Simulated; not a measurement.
# Ti5Si4: one candidate structure, part 2 of 2

Where does Ti5Si4 go from the start given, structure listed in a database for this formula (P4_12_12, No. 92)?

DFT PBE, scalar-relativistic, plane waves, PAW.

**4. The same system, input altered**

input.yaml

```yaml
crystal:
  lattice:
    - [6.7086453098, 0.0, 0.0]
    - [0.0, 6.7086453098, 0.0]
    - [0.0, 0.0, 12.1956977492]
  atoms:
    - { symbol: Ti, position: [0.99582173, 0.14940249, 0.6219905835] }
    - { symbol: Ti, position: [0.35059751, 0.49582173, 0.8719905835] }
    - { symbol: Ti, position: [0.64940249, 0.50417827, 0.3719905835] }
    - { symbol: Ti, position: [0.49582173, 0.35059751, 0.1280094165] }
    - { symbol: Ti, position: [0.50417827, 0.64940249, 0.6280094165] }
    - { symbol: Ti, position: [0.00417827, 0.85059751, 0.1219905835] }
    - { symbol: Ti, position: [0.14940249, 0.99582173, 0.3780094165] }
    - { symbol: Ti, position: [0.85059751, 0.00417827, 0.8780094165] }
    - { symbol: Ti, position: [0.0024622507, 0.3450208311, 0.2182600716] }
    - { symbol: Ti, position: [0.1549791689, 0.5024622507, 0.4682600716] }
    - { symbol: Ti, position: [0.8450208311, 0.4975377493, 0.9682600716] }
    - { symbol: Ti, position: [0.5024622507, 0.1549791689, 0.5317399284] }
    - { symbol: Ti, position: [0.4975377493, 0.8450208311, 0.0317399284] }
    - { symbol: Ti, position: [0.9975377493, 0.6549791689, 0.7182600716] }
    - { symbol: Ti, position: [0.3450208311, 0.0024622507, 0.7817399284] }
    - { symbol: Ti, position: [0.6549791689, 0.9975377493, 0.2817399284] }
    - { symbol: Ti, position: [0.1708374961, 0.1708374961, 0.0] }
    - { symbol: Ti, position: [0.3291625039, 0.6708374961, 0.25] }
    - { symbol: Ti, position: [0.6708374961, 0.3291625039, 0.75] }
    - { symbol: Ti, position: [0.8291625039, 0.8291625039, 0.5] }
    - { symbol: Si, position: [0.0440728009, 0.3015371436, 0.8135237189] }
    - { symbol: Si, position: [0.1984628564, 0.5440728009, 0.0635237189] }
    - { symbol: Si, position: [0.8015371436, 0.4559271991, 0.5635237189] }
    - { symbol: Si, position: [0.5440728009, 0.1984628564, 0.9364762811] }
    - { symbol: Si, position: [0.4559271991, 0.8015371436, 0.4364762811] }
    - { symbol: Si, position: [0.9559271991, 0.6984628564, 0.3135237189] }
    - { symbol: Si, position: [0.3015371436, 0.0440728009, 0.1864762811] }
    - { symbol: Si, position: [0.6984628564, 0.9559271991, 0.6864762811] }
    - { symbol: Si, position: [0.2947237288, 0.3574344793, 0.6726426284] }
    - { symbol: Si, position: [0.1425655207, 0.7947237288, 0.9226426284] }
    - { symbol: Si, position: [0.8574344793, 0.2052762712, 0.4226426284] }
    - { symbol: Si, position: [0.7947237288, 0.1425655207, 0.0773573716] }
    - { symbol: Si, position: [0.2052762712, 0.8574344793, 0.5773573716] }
    - { symbol: Si, position: [0.7052762712, 0.6425655207, 0.1726426284] }
    - { symbol: Si, position: [0.3574344793, 0.2947237288, 0.3273573716] }
    - { symbol: Si, position: [0.6425655207, 0.7052762712, 0.8273573716] }
basis:
  ecutwfc: 420
kpoints:
  mp_grid: { grid: [6, 6, 4] }
hamiltonian:
  xc: pbe
scf:
  occupations: { method: gaussian, width: 0.1 }
output:
  forces: true
  eigenvalues: true
  stress: true
total_charge: 1
```

Launch:

```console
$ dft run input.yaml --threads 4 --pin off --max-ram 10240MiB --backend cpu --events-out ev --progress --plain --runs-dir out
```

What it wrote, cut to the lines that bear on the results:

```text
Warning: RAYON_NUM_THREADS=4 ignored (pool sized by the plan → 4); use --threads N
[...]
Pseudopotentials: kind: paw
Pseudopotential: Ti, paw, valence charge 12, recommended cutoff 420 eV (normal), Ti.paw
Pseudopotential: Si, paw, valence charge 4, recommended cutoff 420 eV (normal), Si.paw
Functional definition: PBE
[...]
Crystal: 36 atoms, lattice volume = 548.879 Å³
[...]
  atom   5  Ti    -0.01217356    -0.01746550    -0.00901636
  atom   6  Ti    -0.01217356     0.01746550     0.00901636
  atom   7  Ti    -0.01746550     0.01217356    -0.00901636
  atom   8  Ti     0.01746550    -0.01217356    -0.00901636
[...]
--- Stress (GPa, compression-positive) ---
        2.252873       0.000000       0.000000
        0.000000       2.252873       0.000000
        0.000000       0.000000       1.958059
  P = ⅓ Tr σ = 2.1546 GPa (21.546 kbar)
--- Band table (eV; the first three rows and the last of 30) ---
[...]
```

It took 2 min on 4 threads of Arm Neoverse V1, shared host; peak memory 3.4 GiB.

**5. Checking the result**

This run ends as converged. Convergence says nothing about whether the input makes sense.

The suspect setting: total_charge is 1. The net charge is not the one intended, so the run treats another number of electrons.

To undo it: delete total_charge (the default then holds).

| run | ending | energy change | pressure (GPa) | gap (eV) | force (eV/Å) | cycles | time |
| --- | --- | --- | --- | --- | --- | --- | --- |
| step 3 | converged | - | 0.0 | 0.00 | 0.00 | - | 12 min |
| altered | converged | not comparable | 2.2 | 0.00 | 0.03 | 8 | 2 min |

Total energies don't compare across a change of charge; the pressure goes from 0.0 to 2.2 GPa and the largest force goes from 0.00 to 0.03 eV/Å. A charged periodic cell is neutralised by a uniform background, so its energy and pressure also depend on the cell's size.

**6. Results**

The summary covers parts 1 to 2. Changes of volume or cell count from the first structure of part 1.

Formation energies count from the elements, computed with the same settings in runs not shown here.

| quantity | value |
| --- | --- |
| cell | a = 6.709 Å, b = 6.709 Å, c = 12.196 Å, α = 90.00°, β = 90.00°, γ = 90.00° |
| space group | P4_12_12 (No. 92) |
| volume | 15.25 Å³/atom |
| gap on the mesh | none (metal) |
| formation energy from the elements | -0.795 eV/atom |

The space group stayed P4_12_12, and from the first guess the volume went from 15.11 to 15.25 Å³/atom. With -0.80 eV/atom it lies under the elements, which doesn't yet make it stable against other compounds of them.
